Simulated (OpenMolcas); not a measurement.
# Pd⁵⁺ among point charges: CASSCF and CASPT2 levels and susceptibility, part 2 of 2

How does a field of 6 point charges split the states of Pd⁵⁺, and what χT follows?

OpenMolcas 26.06; ANO-RCC-VDZP, DKH2, active space 5 electrons in 5 orbitals (4d), orbitals: per spin and parity. Surroundings: 6 point charges of -1.7 e arranged as a tetragonal octahedron (D4h), 2.01 Å from the ion, with the axial distance 2.050 Å.

## 7. CASPT2: IPEA 0.25, imaginary shift 0.1 (closed shells correlated: 4s 4p)

Contents of a.inp:

```
>>> COPY JOB001 $Project.JobIph
&CASPT2
Multistate=1 1
Frozen=8 6
IPEA=0.25
Imaginary=0.1
MaxIter=60
WThr=0.0 0.3 0.05
PrWF=0.5
NoMix
>>> COPY JOB002 $Project.JobIph
&CASPT2
Multistate=24 1 2 3 4 5 6 7 8 9 10 11 12 13 14 15 16 17 18 19 20 21 22
23 24
NoMult
Frozen=8 6
IPEA=0.25
Imaginary=0.1
MaxIter=60
WThr=0.0 0.3 0.05
PrWF=0.5
NoMix
>>> COPY JOB003 $Project.JobIph
&CASPT2
Multistate=75 1 2 3 4 5 6 7 8 9 10 11 12 13 14 15 16 17 18 19 20 21 22
23 24 25 26 27 28 29 30 31 32 33 34 35 36 37 38 39 40 41 42 43 44 45 46
47 48 49 50 51 52 53 54 55 56 57 58 59 60 61 62 63 64 65 66 67 68 69 70
71 72 73 74 75
NoMult
Frozen=8 6
IPEA=0.25
Imaginary=0.1
MaxIter=60
WThr=0.0 0.3 0.05
PrWF=0.5
NoMix
```

Command:

```
OMP_NUM_THREADS=1 MOLCAS_MEM=1689 MOLCAS_PROJECT=a pymolcas a.inp > a.log
```

Standard output:

```text
Orbital specifications:
      -----------------------

      Symmetry species                           1   2
                                                ag  au
      Frozen orbitals                            8   6
      Inactive orbitals                          1   3
      Active orbitals                            5   0
      Secondary orbitals                         7  13
      Deleted orbitals                           0   0
      Number of basis functions                 21  22
Type of calculation                        SS-CASPT2
      Fock operator                              state-specific
      IPEA shift                                 0.25
      Real shift                                 0.00
      Imaginary shift                            0.10
      The input orbitals will be transformed to quasi-canonical
Reference energy:       -5049.2635083533
      E2 (Non-variational):      -0.2163642715
      Shift correction:          -0.0000752960
      E2 (Variational):          -0.2164395675
      Total energy:           -5049.4799479208
      Residual norm:              0.0000000249
      Reference weight:           0.96224
      Contributions to the CASPT2 correlation energy
      Active & Virtual Only:         -0.0460848740
      One Inactive Excited:          -0.1111813769
      Two Inactive Excited:          -0.0590980206
::    CASPT2 Root  1     Total energy:  -5049.47994792
Orbital specifications:
      -----------------------

      Symmetry species                           1   2
                                                ag  au
      Frozen orbitals                            8   6
      Inactive orbitals                          1   3
      Active orbitals                            5   0
      Secondary orbitals                         7  13
      Deleted orbitals                           0   0
      Number of basis functions                 21  22
Type of calculation                        SS-CASPT2
      Fock operator                              state-specific
      IPEA shift                                 0.25
      Real shift                                 0.00
      Imaginary shift                            0.10
      The input orbitals will be transformed to quasi-canonical
Reference energy:       -5049.1210163864
      E2 (Non-variational):      -0.2236026339
      Shift correction:          -0.0000778519
      E2 (Variational):          -0.2236804858
      Total energy:           -5049.3446968722
      Residual norm:              0.0000006231
      Reference weight:           0.96120
      Contributions to the CASPT2 correlation energy
      Active & Virtual Only:         -0.0473720772
      One Inactive Excited:          -0.1154115245
      Two Inactive Excited:          -0.0608190322
Reference energy:       -5049.1205933718
      E2 (Non-variational):      -0.2238383838
      Shift correction:          -0.0000782657
      E2 (Variational):          -0.2239166495
      Total energy:           -5049.3445100213
      Residual norm:              0.0000006278
      Reference weight:           0.96109
      Contributions to the CASPT2 correlation energy
      Active & Virtual Only:         -0.0474213043
      One Inactive Excited:          -0.1156749407
      Two Inactive Excited:          -0.0607421388
::    CASPT2 Root  1     Total energy:  -5049.34469687
::    CASPT2 Root  2     Total energy:  -5049.34451002
::    CASPT2 Root  3     Total energy:  -5049.34451003
::    CASPT2 Root  4     Total energy:  -5049.33991947
::    CASPT2 Root  5     Total energy:  -5049.33991947
::    CASPT2 Root  6     Total energy:  -5049.33921091
::    CASPT2 Root  7     Total energy:  -5049.33795918
::    CASPT2 Root  8     Total energy:  -5049.33755524
::    CASPT2 Root  9     Total energy:  -5049.33730181
::    CASPT2 Root 10     Total energy:  -5049.31370624
::    CASPT2 Root 11     Total energy:  -5049.31370624
::    CASPT2 Root 12     Total energy:  -5049.31287029
::    CASPT2 Root 13     Total energy:  -5049.30778068
::    CASPT2 Root 14     Total energy:  -5049.30945977
::    CASPT2 Root 15     Total energy:  -5049.30945977
::    CASPT2 Root 16     Total energy:  -5049.31082657
::    CASPT2 Root 17     Total energy:  -5049.30964176
::    CASPT2 Root 18     Total energy:  -5049.24914876
::    CASPT2 Root 19     Total energy:  -5049.24914876
::    CASPT2 Root 20     Total energy:  -5049.24891094
::    CASPT2 Root 21     Total energy:  -5049.24784490
::    CASPT2 Root 22     Total energy:  -5049.24560394
::    CASPT2 Root 23     Total energy:  -5049.24293319
::    CASPT2 Root 24     Total energy:  -5049.24293319
Orbital specifications:
      -----------------------

      Symmetry species                           1   2
                                                ag  au
      Frozen orbitals                            8   6
      Inactive orbitals                          1   3
      Active orbitals                            5   0
      Secondary orbitals                         7  13
      Deleted orbitals                           0   0
      Number of basis functions                 21  22
Type of calculation                        SS-CASPT2
      Fock operator                              state-specific
      IPEA shift                                 0.25
      Real shift                                 0.00
      Imaginary shift                            0.10
      The input orbitals will be transformed to quasi-canonical
Reference energy:       -5049.0590076385
      E2 (Non-variational):      -0.2233387115
      Shift correction:          -0.0000772523
      E2 (Variational):          -0.2234159638
      Total energy:           -5049.2824236023
      Residual norm:              0.0000003394
      Reference weight:           0.96138
      Contributions to the CASPT2 correlation energy
      Active & Virtual Only:         -0.0438784591
      One Inactive Excited:          -0.1230839893
      Two Inactive Excited:          -0.0563762630
Reference energy:       -5049.0584209569
      E2 (Non-variational):      -0.2232521173
      Shift correction:          -0.0000772927
      E2 (Variational):          -0.2233294099
      Total energy:           -5049.2817503668
      Residual norm:              0.0000003399
      Reference weight:           0.96137
      Contributions to the CASPT2 correlation energy
      Active & Virtual Only:         -0.0436912700
      One Inactive Excited:          -0.1233750992
      Two Inactive Excited:          -0.0561857481
::    CASPT2 Root  1     Total energy:  -5049.28242360
::    CASPT2 Root  2     Total energy:  -5049.28175037
::    CASPT2 Root  3     Total energy:  -5049.28175037
::    CASPT2 Root  4     Total energy:  -5049.27864477
::    CASPT2 Root  5     Total energy:  -5049.27681436
::    CASPT2 Root  6     Total energy:  -5049.27699011
::    CASPT2 Root  7     Total energy:  -5049.27699011
::    CASPT2 Root  8     Total energy:  -5049.27686074
::    CASPT2 Root  9     Total energy:  -5049.27539000
::    CASPT2 Root 10     Total energy:  -5049.27539000
::    CASPT2 Root 11     Total energy:  -5049.27338057
::    CASPT2 Root 12     Total energy:  -5049.27320301
::    CASPT2 Root 13     Total energy:  -5049.27150630
::    CASPT2 Root 14     Total energy:  -5049.26476941
::    CASPT2 Root 15     Total energy:  -5049.26411187
::    CASPT2 Root 16     Total energy:  -5049.26411187
::    CASPT2 Root 17     Total energy:  -5049.25875368
::    CASPT2 Root 18     Total energy:  -5049.25836510
::    CASPT2 Root 19     Total energy:  -5049.25171094
::    CASPT2 Root 20     Total energy:  -5049.25171094
::    CASPT2 Root 21     Total energy:  -5049.25027957
::    CASPT2 Root 22     Total energy:  -5049.24429208
::    CASPT2 Root 23     Total energy:  -5049.24429208
::    CASPT2 Root 24     Total energy:  -5049.24101626
::    CASPT2 Root 25     Total energy:  -5049.24203586
::    CASPT2 Root 26     Total energy:  -5049.23276298
::    CASPT2 Root 27     Total energy:  -5049.23276298
::    CASPT2 Root 28     Total energy:  -5049.23321381
::    CASPT2 Root 29     Total energy:  -5049.23144530
::    CASPT2 Root 30     Total energy:  -5049.23131180
```

Time for this run: 8.4 s (1 thread of Intel Xeon Platinum 8259CL at 2.50GHz (Skylake/Cascade Lake), shared host).

SS-CASPT2: lowest energy less the reference's lowest, -0.2164 hartree; reference weights 0.953 to 0.962.

Spin-free states, with their symmetry labels:

```tsv
state	degeneracy	E (cm-1)	free-ion L (%)
6A1	1	0	S (100)
4A2	1	29684	G (81)
4E	2	29725	G (82)
4E	2	30733	G (98)
4B2	1	30888	G (99)
4B1	1	31163	G (100)
4A1	1	31252	G (100)
4A1	1	31307	G (100)
4E	2	36486	D (66)
4B2	1	36669	D (97)
4B1	1	37118	D (100)
4A1	1	37378	D (100)
4E	2	37418	P (58)
4A2	1	37786	P (81)
2B2	1	43352	I (75)
2E	2	43499	I (76)
2B1	1	44181	I (87)
2E	2	44544	I (90)
2B2	1	44572	I (91)
2A2	1	44583	I (90)
2E	2	44895	I (92)
2B1	1	45336	I (97)
2A1	1	45375	I (97)
2A1	1	45748	I (100)
```

With spin-orbit coupling:

```json
{"E (cm-1)": "0", "Degeneracy": "2", "Label": "E3/2", "2S+1": "6", "g": "1.41 1.41 9.57"}
{"E (cm-1)": "1", "Degeneracy": "2", "Label": "E3/2", "2S+1": "6", "g": "1.41 1.41 5.58"}
{"E (cm-1)": "2", "Degeneracy": "2", "Label": "E1/2", "2S+1": "6", "g": "2.00 5.99 5.99"}
{"E (cm-1)": "28610", "Degeneracy": "2", "Label": "E3/2", "2S+1": "4", "g": "2.22 2.26 2.26"}
{"E (cm-1)": "29220", "Degeneracy": "2", "Label": "E1/2", "2S+1": "4", "g": "3.01 3.01 3.38"}
{"E (cm-1)": "29410", "Degeneracy": "2", "Label": "E3/2", "2S+1": "4", "g": "0.04 2.49 2.49"}
{"E (cm-1)": "29460", "Degeneracy": "2", "Label": "E1/2", "2S+1": "4", "g": "0.12 0.70 0.70"}
{"E (cm-1)": "29470", "Degeneracy": "2", "Label": "E3/2", "2S+1": "4", "g": "0.53 0.53 1.55"}
{"E (cm-1)": "29980", "Degeneracy": "2", "Label": "E1/2", "2S+1": "4", "g": "1.91 2.22 2.22"}
{"E (cm-1)": "30070", "Degeneracy": "2", "Label": "E3/2", "2S+1": "4", "g": "1.84 1.84 2.42"}
{"E (cm-1)": "30500", "Degeneracy": "2", "Label": "E3/2", "2S+1": "4", "g": "1.53 4.14 4.14"}
{"E (cm-1)": "30550", "Degeneracy": "2", "Label": "E1/2", "2S+1": "4", "g": "0.60 0.60 4.85"}
{"E (cm-1)": "30980", "Degeneracy": "2", "Label": "E1/2", "2S+1": "4", "g": "1.47 5.60 5.60"}
{"E (cm-1)": "31010", "Degeneracy": "2", "Label": "E3/2", "2S+1": "4", "g": "0.86 3.09 3.09"}
{"E (cm-1)": "31030", "Degeneracy": "2", "Label": "E1/2", "2S+1": "4", "g": "1.45 2.87 2.87"}
{"E (cm-1)": "31080", "Degeneracy": "2", "Label": "E3/2", "2S+1": "4", "g": "0.63 5.67 5.67"}
{"E (cm-1)": "31080", "Degeneracy": "2", "Label": "E1/2", "2S+1": "4", "g": "0.10 3.86 3.86"}
{"E (cm-1)": "31130", "Degeneracy": "2", "Label": "E3/2", "2S+1": "4", "g": "1.42 1.42 4.07"}
{"E (cm-1)": "31330", "Degeneracy": "2", "Label": "E1/2", "2S+1": "4", "g": "0.42 0.42 1.84"}
{"E (cm-1)": "31420", "Degeneracy": "2", "Label": "E3/2", "2S+1": "4", "g": "0.41 0.41 4.70"}
{"E (cm-1)": "31460", "Degeneracy": "2", "Label": "E1/2", "2S+1": "4", "g": "3.55 3.56 3.56"}
{"E (cm-1)": "33900", "Degeneracy": "2", "Label": "E1/2", "2S+1": "4", "g": "1.86 4.27 4.27"}
{"E (cm-1)": "34130", "Degeneracy": "2", "Label": "E3/2", "2S+1": "4", "g": "3.35 3.35 3.51"}
{"E (cm-1)": "34640", "Degeneracy": "2", "Label": "E1/2", "2S+1": "4", "g": "1.50 3.19 3.19"}
```

Powder χT (cm³ K/mol): 4.28 at 2 K, 4.34 at 5 K, 4.35 at 10 K, 4.36 at 20 K, 4.36 at 50 K, 4.36 at 100 K, 4.36 at 150 K, 4.36 at 200 K, 4.36 at 250 K, 4.36 at 300 K.

## 8. The methods side by side

A. CASSCF
B. SS-CASPT2, IPEA 0.25, imaginary shift 0.1 (closed shells correlated: 4s 4p)

```tsv
method	ground state	first gap with spin-orbit (cm-1)	χT at 300 K
A	6A1	0.2	4.36
B	6A1	1.0	4.36
```

## 9. Summary of results

This closing draws on all 2 parts.

| quantity | value |
| --- | --- |
| method | SS-CASPT2, IPEA 0.25, imaginary shift 0.1 (closed shells correlated: 4s 4p) |
| spin-free ground state | 6A1, 1-fold in its orbital part |
| lowest level | 2-fold E3/2, g = 1.41, 1.41, 9.57 |
| next level | 1.0 cm⁻¹ |
| χT at 300 K | 4.36 cm³ K/mol |
| effective moment at 300 K | 5.90 μB |

Cost by method:

```tsv
method	time of its own steps	time with the reference
A. CASSCF	33 s	33 s
B. SS-CASPT2, IPEA 0.25, imaginary shift 0.1, +4s 4p	8.4 s	42 s
```

Times are of one thread on a shared host.

In words: The spin-free ground state (6A1) comes to 100 % from free-ion S terms and keeps the highest spin of the shell. χT at 300 K is 4.36, against 4.39 cm³ K/mol for the spin alone, as a half-filled shell (L = 0) has no orbital moment. An active space of the d shell alone favours high spin; real ions in strong fields can be low spin. The field of point charges can differ much from that of real complexes. With metal d orbitals alone active, the gaps between spin states are rough; where two lie within a few thousand cm-1, their order is open. Point charges carry no covalency, so the field is a model and not that of real ligands.
